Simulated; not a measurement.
**C2H6OSi: a short trajectory**

Aim: follow C2H6OSi for 20 steps at constant energy (500 K) and see how far bonds stretch and how energy moves between motion and potential.

Computed with an electronic-structure code, Gaussian basis. Level: revPBE/def2-SVP.

**1. The relaxed structure**

An earlier PBE0-D4 in a triple-zeta def2 set relaxation fixed the geometry.

SMILES `OC1C[SiH2]1`, 10 atoms, charge 0, spin multiplicity 1.

Atoms are counted from 1 here; the program's logs count them from 0.

Bond lengths: O1–C2 1.398 Å, O1–H5 0.963 Å, C2–C3 1.539 Å, C2–Si4 1.857 Å, C2–H6 1.092 Å, C3–Si4 1.856 Å, C3–H7 1.085 Å, C3–H8 1.087 Å, Si4–H9 1.478 Å, Si4–H10 1.476 Å. Angles: C2–O1–H5 108.0°, O1–C2–C3 117.9°, O1–C2–Si4 120.1°, O1–C2–H6 114.4°, C3–C2–Si4 65.5°, C3–C2–H6 113.5°, Si4–C2–H6 116.5°, C2–C3–Si4 65.5°, C2–C3–H7 117.6°, C2–C3–H8 114.2°, Si4–C3–H7 122.9°, Si4–C3–H8 114.8°, H7–C3–H8 113.4°, C2–Si4–C3 49.0°, C2–Si4–H9 119.3°, C2–Si4–H10 119.1°, C3–Si4–H9 120.3°, C3–Si4–H10 117.5° and more.

**2. Dynamics**

The input, in.yaml:

```yaml
crystal:
  periodic: [false, false, false]
  atoms:
    - {symbol: O, position_ang: [-0.759252, 1.058541, -1.275207]}
    - {symbol: C, position_ang: [-0.581838, 0.455799, -0.026617]}
    - {symbol: C, position_ang: [-0.062548, -0.992177, 0.007584]}
    - {symbol: Si, position_ang: [1.123631, 0.265300, 0.681997]}
    - {symbol: H, position_ang: [-1.471166, 0.596165, -1.729776]}
    - {symbol: H, position_ang: [-1.387592, 0.646067, 0.685333]}
    - {symbol: H, position_ang: [-0.590458, -1.701453, 0.636876]}
    - {symbol: H, position_ang: [0.202654, -1.393493, -0.967428]}
    - {symbol: H, position_ang: [1.319548, 0.397889, 2.141419]}
    - {symbol: H, position_ang: [2.290220, 0.616362, -0.151280]}
basis:
  gaussian: {orbitals: def2-SVP}
magnetization: {spin_polarized: true, initial_magnetization: 0}
hamiltonian: {xc: {name: revPBE}}
md: {timestep: 0.5 fs, n_steps: 20, ensemble: nve, temperature: 500, initial_velocities: maxwell_boltzmann, seed: 306}
```

Launch:

```console
$ dft run in.yaml --threads 2 --pin off --events-out ev --progress --plain --max-ram 4352MiB
```

Standard output:

```text
Functional definition: revPBE
  name "revPBE"
  cite "Zhang & Yang, Phys. Rev. Lett. 80, 890 (1998) doi:10.1103/PhysRevLett.80.890"
  cite "Perdew, Burke & Ernzerhof, Phys. Rev. Lett. 77, 3865 (1996) doi:10.1103/PhysRevLett.77.3865"
  parameter kappa = 1.245
  parameter beta = 0.06672455060314922
  exchange = pbe_x(kappa = kappa, mu = beta*pi^2/3)
  correlation = pbe_c(beta = beta)
1003 factors; their error is unknown
mean field evaluation 1: about -12076.2224 eV, gradient 4.5e1 eV
mean field evaluation 2: about -12048.2248 eV, gradient 8.3e1 eV
mean field evaluation 4: about -12086.1098 eV, gradient 5.5e0 eV
mean field evaluation 8: about -12086.2769 eV, gradient 2.7e-1 eV
mean field evaluation 16: about -12086.2121 eV, gradient 2.2e-4 eV
mean field -12086.21208979 eV, -444.1601019710 hartree, gradient 1.2e-5 eV, S^2 0.000000; 0 other end points of the search recorded, 0 dependent functions left out
the calculation of the forces begins
reference -12086.21213014 eV, -444.1601034537 hartree; 20, 20 occupied and 70, 70 virtual orbitals, 1003 factors
md step     0: t =     0.00 fs  T =   500.0 K  F+E_penalty+E_count = -12086.21208979 eV  E_kin = 0.517040 eV  conserved = -12085.69504980 eV  (31 SCF iters)
these checks for a lower state are left out or cut short: starts, cluster_reference, orbital_swaps, neighbouring_geometries, increment
1003 factors; their error is unknown
mean field -12086.20149906 eV, -444.1597127687 hartree, gradient 1.2e-5 eV, S^2 0.000000; 0 other end points of the search recorded, 0 dependent functions left out
the calculation of the forces begins
reference -12086.20153967 eV, -444.1597142612 hartree; 20, 20 occupied and 70, 70 virtual orbitals, 1003 factors
md step     1: t =     0.50 fs  T =   490.0 K  F+E_penalty+E_count = -12086.20149906 eV  E_kin = 0.506730 eV  conserved = -12085.69476919 eV  (32 SCF iters)
these checks for a lower state are left out or cut short: starts, cluster_reference, orbital_swaps, neighbouring_geometries, increment
1003 factors; their error is unknown
mean field evaluation 32: about -12086.1665 eV, gradient 1.2e-5 eV
mean field -12086.16651068 eV, -444.1584269697 hartree, gradient 1.2e-5 eV, S^2 0.000000; 0 other end points of the search recorded, 0 dependent functions left out
the calculation of the forces begins
reference -12086.16655154 eV, -444.1584284712 hartree; 20, 20 occupied and 70, 70 virtual orbitals, 1003 factors
md step     2: t =     1.00 fs  T =   457.0 K  F+E_penalty+E_count = -12086.16651068 eV  E_kin = 0.472616 eV  conserved = -12085.69389442 eV  (32 SCF iters)
these checks for a lower state are left out or cut short: starts, cluster_reference, orbital_swaps, neighbouring_geometries, increment
1003 factors; their error is unknown
mean field -12086.12013113 eV, -444.1567225526 hartree, gradient 1.2e-5 eV, S^2 0.000000; 0 other end points of the search recorded, 0 dependent functions left out
the calculation of the forces begins
reference -12086.12017217 eV, -444.1567240607 hartree; 20, 20 occupied and 70, 70 virtual orbitals, 1003 factors
md step     3: t =     1.50 fs  T =   413.2 K  F+E_penalty+E_count = -12086.12013113 eV  E_kin = 0.427245 eV  conserved = -12085.69288657 eV  (33 SCF iters)
these checks for a lower state are left out or cut short: starts, cluster_reference, orbital_swaps, neighbouring_geometries, increment
1003 factors; their error is unknown
mean field -12086.07768974 eV, -444.1551628604 hartree, gradient 1.2e-5 eV, S^2 0.000000; 0 other end points of the search recorded, 0 dependent functions left out
the calculation of the forces begins
reference -12086.07773088 eV, -444.1551643723 hartree; 20, 20 occupied and 70, 70 virtual orbitals, 1003 factors
md step     4: t =     2.00 fs  T =   372.8 K  F+E_penalty+E_count = -12086.07768974 eV  E_kin = 0.385529 eV  conserved = -12085.69216052 eV  (32 SCF iters)
these checks for a lower state are left out or cut short: starts, cluster_reference, orbital_swaps, neighbouring_geometries, increment
1003 factors; their error is unknown
mean field -12086.05047165 eV, -444.1541626140 hartree, gradient 1.2e-5 eV, S^2 0.000000; 0 other end points of the search recorded, 0 dependent functions left out
the calculation of the forces begins
reference -12086.05051283 eV, -444.1541641273 hartree; 20, 20 occupied and 70, 70 virtual orbitals, 1003 factors
md step     5: t =     2.50 fs  T =   346.7 K  F+E_penalty+E_count = -12086.05047165 eV  E_kin = 0.358566 eV  conserved = -12085.69190578 eV  (32 SCF iters)
these checks for a lower state are left out or cut short: starts, cluster_reference, orbital_swaps, neighbouring_geometries, increment
1003 factors; their error is unknown
mean field -12086.04261670 eV, -444.1538739497 hartree, gradient 1.2e-5 eV, S^2 0.000000; 0 other end points of the search recorded, 0 dependent functions left out
the calculation of the forces begins
reference -12086.04265787 eV, -444.1538754627 hartree; 20, 20 occupied and 70, 70 virtual orbitals, 1003 factors
md step     6: t =     3.00 fs  T =   339.0 K  F+E_penalty+E_count = -12086.04261670 eV  E_kin = 0.350536 eV  conserved = -12085.69208050 eV  (33 SCF iters)
these checks for a lower state are left out or cut short: starts, cluster_reference, orbital_swaps, neighbouring_geometries, increment
1003 factors; their error is unknown
mean field evaluation 64: about -12086.0514 eV, gradient 1.6e-1 eV
mean field -12086.05151917 eV, -444.1542011095 hartree, gradient 1.2e-5 eV, S^2 0.000000; 0 other end points of the search recorded, 0 dependent functions left out
the calculation of the forces begins
reference -12086.05156030 eV, -444.1542026209 hartree; 20, 20 occupied and 70, 70 virtual orbitals, 1003 factors
md step     7: t =     3.50 fs  T =   347.2 K  F+E_penalty+E_count = -12086.05151917 eV  E_kin = 0.358995 eV  conserved = -12085.69252452 eV  (32 SCF iters)
these checks for a lower state are left out or cut short: starts, cluster_reference, orbital_swaps, neighbouring_geometries, increment
1003 factors; their error is unknown
mean field -12086.07014854 eV, -444.1548857262 hartree, gradient 1.2e-5 eV, S^2 0.000000; 0 other end points of the search recorded, 0 dependent functions left out
the calculation of the forces begins
reference -12086.07018958 eV, -444.1548872344 hartree; 20, 20 occupied and 70, 70 virtual orbitals, 1003 factors
md step     8: t =     4.00 fs  T =   364.6 K  F+E_penalty+E_count = -12086.07014854 eV  E_kin = 0.377067 eV  conserved = -12085.69308182 eV  (32 SCF iters)
these checks for a lower state are left out or cut short: starts, cluster_reference, orbital_swaps, neighbouring_geometries, increment
1003 factors; their error is unknown
mean field -12086.08949817 eV, -444.1555968121 hartree, gradient 1.3e-5 eV, S^2 0.000000; 0 other end points of the search recorded, 0 dependent functions left out
the calculation of the forces begins
reference -12086.08953907 eV, -444.1555983151 hartree; 20, 20 occupied and 70, 70 virtual orbitals, 1003 factors
md step     9: t =     4.50 fs  T =   382.8 K  F+E_penalty+E_count = -12086.08949817 eV  E_kin = 0.395849 eV  conserved = -12085.69364958 eV  (32 SCF iters)
these checks for a lower state are left out or cut short: starts, cluster_reference, orbital_swaps, neighbouring_geometries, increment
1003 factors; their error is unknown
mean field -12086.10040473 eV, -444.1559976207 hartree, gradient 1.2e-5 eV, S^2 0.000000; 0 other end points of the search recorded, 0 dependent functions left out
the calculation of the forces begins
reference -12086.10044542 eV, -444.1559991162 hartree; 20, 20 occupied and 70, 70 virtual orbitals, 1003 factors
md step    10: t =     5.00 fs  T =   392.9 K  F+E_penalty+E_count = -12086.10040473 eV  E_kin = 0.406266 eV  conserved = -12085.69413914 eV  (32 SCF iters)
these checks for a lower state are left out or cut short: starts, cluster_reference, orbital_swaps, neighbouring_geometries, increment
1003 factors; their error is unknown
mean field evaluation 96: about -12086.0952 eV, gradient 1.3e-5 eV
mean field -12086.09518197 eV, -444.1558056879 hartree, gradient 1.3e-5 eV, S^2 0.000000; 0 other end points of the search recorded, 0 dependent functions left out
the calculation of the forces begins
reference -12086.09522241 eV, -444.1558071740 hartree; 20, 20 occupied and 70, 70 virtual orbitals, 1003 factors
md step    11: t =     5.50 fs  T =   387.6 K  F+E_penalty+E_count = -12086.09518197 eV  E_kin = 0.400765 eV  conserved = -12085.69441721 eV  (33 SCF iters)
these checks for a lower state are left out or cut short: starts, cluster_reference, orbital_swaps, neighbouring_geometries, increment
1003 factors; their error is unknown
mean field -12086.06983510 eV, -444.1548742075 hartree, gradient 1.3e-5 eV, S^2 0.000000; 0 other end points of the search recorded, 0 dependent functions left out
the calculation of the forces begins
reference -12086.06987528 eV, -444.1548756840 hartree; 20, 20 occupied and 70, 70 virtual orbitals, 1003 factors
md step    12: t =     6.00 fs  T =   363.2 K  F+E_penalty+E_count = -12086.06983510 eV  E_kin = 0.375531 eV  conserved = -12085.69430444 eV  (32 SCF iters)
these checks for a lower state are left out or cut short: starts, cluster_reference, orbital_swaps, neighbouring_geometries, increment
1003 factors; their error is unknown
mean field -12086.02673517 eV, -444.1532903144 hartree, gradient 1.3e-5 eV, S^2 0.000000; 0 other end points of the search recorded, 0 dependent functions left out
the calculation of the forces begins
reference -12086.02677513 eV, -444.1532917827 hartree; 20, 20 occupied and 70, 70 virtual orbitals, 1003 factors
md step    13: t =     6.50 fs  T =   322.1 K  F+E_penalty+E_count = -12086.02673517 eV  E_kin = 0.333042 eV  conserved = -12085.69369317 eV  (32 SCF iters)
these checks for a lower state are left out or cut short: starts, cluster_reference, orbital_swaps, neighbouring_geometries, increment
1003 factors; their error is unknown
mean field -12085.97593515 eV, -444.1514234479 hartree, gradient 1.3e-5 eV, S^2 0.000000; 0 other end points of the search recorded, 0 dependent functions left out
the calculation of the forces begins
reference -12085.97597495 eV, -444.1514249108 hartree; 20, 20 occupied and 70, 70 virtual orbitals, 1003 factors
md step    14: t =     7.00 fs  T =   273.9 K  F+E_penalty+E_count = -12085.97593515 eV  E_kin = 0.283200 eV  conserved = -12085.69273556 eV  (32 SCF iters)
these checks for a lower state are left out or cut short: starts, cluster_reference, orbital_swaps, neighbouring_geometries, increment
1003 factors; their error is unknown
mean field -12085.93251126 eV, -444.1498276496 hartree, gradient 1.3e-5 eV, S^2 0.000000; 0 other end points of the search recorded, 0 dependent functions left out
the calculation of the forces begins
reference -12085.93255102 eV, -444.1498291107 hartree; 20, 20 occupied and 70, 70 virtual orbitals, 1003 factors
md step    15: t =     7.50 fs  T =   232.7 K  F+E_penalty+E_count = -12085.93251126 eV  E_kin = 0.240624 eV  conserved = -12085.69188741 eV  (32 SCF iters)
these checks for a lower state are left out or cut short: starts, cluster_reference, orbital_swaps, neighbouring_geometries, increment
1003 factors; their error is unknown
mean field evaluation 128: about -12085.9096 eV, gradient 1.0e-4 eV
mean field -12085.90959638 eV, -444.1489855432 hartree, gradient 1.3e-5 eV, S^2 0.000000; 0 other end points of the search recorded, 0 dependent functions left out
the calculation of the forces begins
reference -12085.90963618 eV, -444.1489870057 hartree; 20, 20 occupied and 70, 70 virtual orbitals, 1003 factors
md step    16: t =     8.00 fs  T =   210.8 K  F+E_penalty+E_count = -12085.90959638 eV  E_kin = 0.217963 eV  conserved = -12085.69163334 eV  (32 SCF iters)
these checks for a lower state are left out or cut short: starts, cluster_reference, orbital_swaps, neighbouring_geometries, increment
1003 factors; their error is unknown
mean field -12085.91120269 eV, -444.1490445741 hartree, gradient 1.3e-5 eV, S^2 0.000000; 0 other end points of the search recorded, 0 dependent functions left out
the calculation of the forces begins
reference -12085.91124263 eV, -444.1490460418 hartree; 20, 20 occupied and 70, 70 virtual orbitals, 1003 factors
md step    17: t =     8.50 fs  T =   211.9 K  F+E_penalty+E_count = -12085.91120269 eV  E_kin = 0.219099 eV  conserved = -12085.69210398 eV  (32 SCF iters)
these checks for a lower state are left out or cut short: starts, cluster_reference, orbital_swaps, neighbouring_geometries, increment
1003 factors; their error is unknown
mean field -12085.93024395 eV, -444.1497443275 hartree, gradient 1.3e-5 eV, S^2 0.000000; 0 other end points of the search recorded, 0 dependent functions left out
the calculation of the forces begins
reference -12085.93028412 eV, -444.1497458037 hartree; 20, 20 occupied and 70, 70 virtual orbitals, 1003 factors
md step    18: t =     9.00 fs  T =   229.4 K  F+E_penalty+E_count = -12085.93024395 eV  E_kin = 0.237237 eV  conserved = -12085.69300724 eV  (33 SCF iters)
these checks for a lower state are left out or cut short: starts, cluster_reference, orbital_swaps, neighbouring_geometries, increment
1003 factors; their error is unknown
mean field -12085.95283428 eV, -444.1505745069 hartree, gradient 1.4e-5 eV, S^2 0.000000; 0 other end points of the search recorded, 0 dependent functions left out
the calculation of the forces begins
reference -12085.95287476 eV, -444.1505759944 hartree; 20, 20 occupied and 70, 70 virtual orbitals, 1003 factors
1003 factors; their error is unknown
mean field evaluation 160: about -12086.0122 eV, gradient 1.1e0 eV
mean field -12085.95283428 eV, -444.1505745069 hartree, gradient 1.7e-5 eV, S^2 0.000000; 1 other end points of the search recorded, 0 dependent functions left out
the calculation of the forces begins
reference -12085.95287476 eV, -444.1505759944 hartree; 20, 20 occupied and 70, 70 virtual orbitals, 1003 factors
md step    19: t =     9.50 fs  T =   250.4 K  F+E_penalty+E_count = -12085.95283428 eV  E_kin = 0.258947 eV  conserved = -12085.69388774 eV  (33 SCF iters)
these checks for a lower state are left out or cut short: starts, cluster_reference, orbital_swaps, neighbouring_geometries, increment
1003 factors; their error is unknown
mean field -12085.96523805 eV, -444.1510303370 hartree, gradient 1.4e-5 eV, S^2 0.000000; 0 other end points of the search recorded, 0 dependent functions left out
the calculation of the forces begins
reference -12085.96527888 eV, -444.1510318373 hartree; 20, 20 occupied and 70, 70 virtual orbitals, 1003 factors
1003 factors; their error is unknown
mean field evaluation 192: about -12086.0315 eV, gradient 1.3e-2 eV
mean field -12085.96523805 eV, -444.1510303370 hartree, gradient 1.7e-5 eV, S^2 0.000000; 1 other end points of the search recorded, 0 dependent functions left out
the calculation of the forces begins
reference -12085.96527888 eV, -444.1510318373 hartree; 20, 20 occupied and 70, 70 virtual orbitals, 1003 factors
md step    20: t =    10.00 fs  T =   261.9 K  F+E_penalty+E_count = -12085.96523805 eV  E_kin = 0.270851 eV  conserved = -12085.69438690 eV  (33 SCF iters)
Total energy: -12085.96527888 eV, -444.1510318373 hartree
Atom 0 at    -0.745885     1.043966    -1.318257 Å, force    -0.352404     0.359522     0.208640 eV/Å
Atom 1 at    -0.650730     0.495826    -0.023521 Å, force     0.920257    -1.464772     0.197272 eV/Å
Atom 2 at    -0.049712    -0.994445     0.000373 Å, force    -0.585986     0.741998     1.461662 eV/Å
Atom 3 at     1.143905     0.246213     0.708798 Å, force     0.096435     1.109877    -0.766973 eV/Å
Atom 4 at    -1.640158     0.838043    -1.675231 Å, force     0.347664    -0.071273     0.205490 eV/Å
Atom 5 at    -1.493748     0.656323     0.684504 Å, force    -0.001177     0.058053    -0.171376 eV/Å
Atom 6 at    -0.414904    -1.746156     0.722101 Å, force    -0.399718     0.004261    -0.135005 eV/Å
Atom 7 at     0.252582    -1.388992    -0.944481 Å, force     0.172487    -0.508617    -1.216476 eV/Å
Atom 8 at     1.458571     0.344229     2.214476 Å, force    -0.077969     0.021788    -0.733428 eV/Å
Atom 9 at     2.091755     0.771289    -0.400632 Å, force    -0.119589    -0.250835     0.950194 eV/Å
Dipole moment:    -0.233078    -0.192181     0.111852 e Å
```

Run time: 26 s. Hardware: 2 threads of Intel Xeon 6975P-C, shared host.

**3. The trajectory**

Step by step, with energies from the first frame:

```
time (fs)  T (K)  potential (meV)  conserved (meV)  C3–H8 (Å)
      0.0    500              0.0             0.00      1.087
      0.5    490             10.6             0.28      1.104
      1.0    457             45.6             1.16      1.121
      1.5    413             92.0             2.16      1.137
      2.0    373            134.4             2.89      1.149
      2.5    347            161.6             3.14      1.159
      3.0    339            169.5             2.97      1.164
      3.5    347            160.6             2.52      1.165
      4.0    365            141.9             1.97      1.162
      4.5    383            122.6             1.40      1.154
      5.0    393            111.7             0.91      1.143
      5.5    388            116.9             0.63      1.129
      6.0    363            142.3             0.75      1.113
      6.5    322            185.4             1.36      1.097
      7.0    274            236.2             2.31      1.081
      7.5    233            279.6             3.16      1.067
      8.0    211            302.5             3.42      1.058
      8.5    212            300.9             2.95      1.052
      9.0    229            281.8             2.04      1.052
      9.5    250            259.3             1.16      1.058
     10.0    262            246.9             0.66      1.068
```

Positions (Å) and forces (eV/Å) at 10.0 fs:

```xyz
10

O    -0.746    1.044   -1.318   -0.352    0.360    0.209
C    -0.651    0.496   -0.024    0.920   -1.465    0.197
C    -0.050   -0.994    0.000   -0.586    0.742    1.462
Si    1.144    0.246    0.709    0.096    1.110   -0.767
H    -1.640    0.838   -1.675    0.348   -0.071    0.205
H    -1.494    0.656    0.685   -0.001    0.058   -0.171
H    -0.415   -1.746    0.722   -0.400    0.004   -0.135
H     0.253   -1.389   -0.944    0.172   -0.509   -1.216
H     1.459    0.344    2.214   -0.078    0.022   -0.733
H     2.092    0.771   -0.401   -0.120   -0.251    0.950
```

**4. Summary of results**

| quantity | value |
| --- | --- |
| length | 20 steps of 0.5 fs |
| temperature, first and last frame | 500, 262 K |
| temperature, second half | mean 285 K, from 211 to 393 K |
| swing of the potential | 302 meV |
| largest change of the conserved energy | 3.42 meV |
| range of C3–H8 | 1.052 to 1.165 Å |

In words: The temperature starts at 500 K and ranges from 211 to 500 K; in so small a system it swings widely. The conserved energy moves by 3.42 meV, 1.1 % of the potential's swing, so the step is short enough for this stretch. C3–H8 swings most, by 0.11 Å; no bond breaks. A run of 10 fs gives no averages.
